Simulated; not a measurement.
## CoIr: the effect of functional

The system is CoIr.

```
Ir Co
1.0
     1.32421    0.76453    4.16478
    -1.32421    0.76453    4.16478
     0.00000   -1.52907    4.16478
Ir Co
1 1
Cartesian
  0.0000 0.0000 6.2472
  0.0000 0.0000 0.0000
```

The cell comes from a database or a generator and needn't be the stable form of this composition.

Alike in all runs:

* Program: an electronic-structure code
* Task: band structure
* Potentials or basis: all-electron LAPW, scalar-relativistic
* Basis error allowed: 0.001 eV/atom
* k mesh: 12 × 12 × 12
* Occupations: fermi-dirac, width 0.05 eV
* Spin: collinear spin, ferromagnetic start
* Starting moments: [0.6, 2.0] μB

```csv
functional,cutoff,pressure (GPa),moment (μB)
PBEsol,301 eV (chosen from the basis error),?,?
LDA,300 eV (chosen from the basis error),-12.6,1.40
r2SCAN,301 eV (chosen from the basis error),5.9,2.52
```

Q: What does the run with functional PBEsol give?

A: Pressure -5.1 GPa; moment 1.55 μB.

Wall-clock times with 2 atoms in the input: LDA band structure, 94 s; PBEsol band structure, 1.7 min; r2SCAN band structure, 4.7 min. They ran on 2 threads of Arm Neoverse V1. This isn't a like-for-like benchmark. The hosts were shared, and the program was a development build.
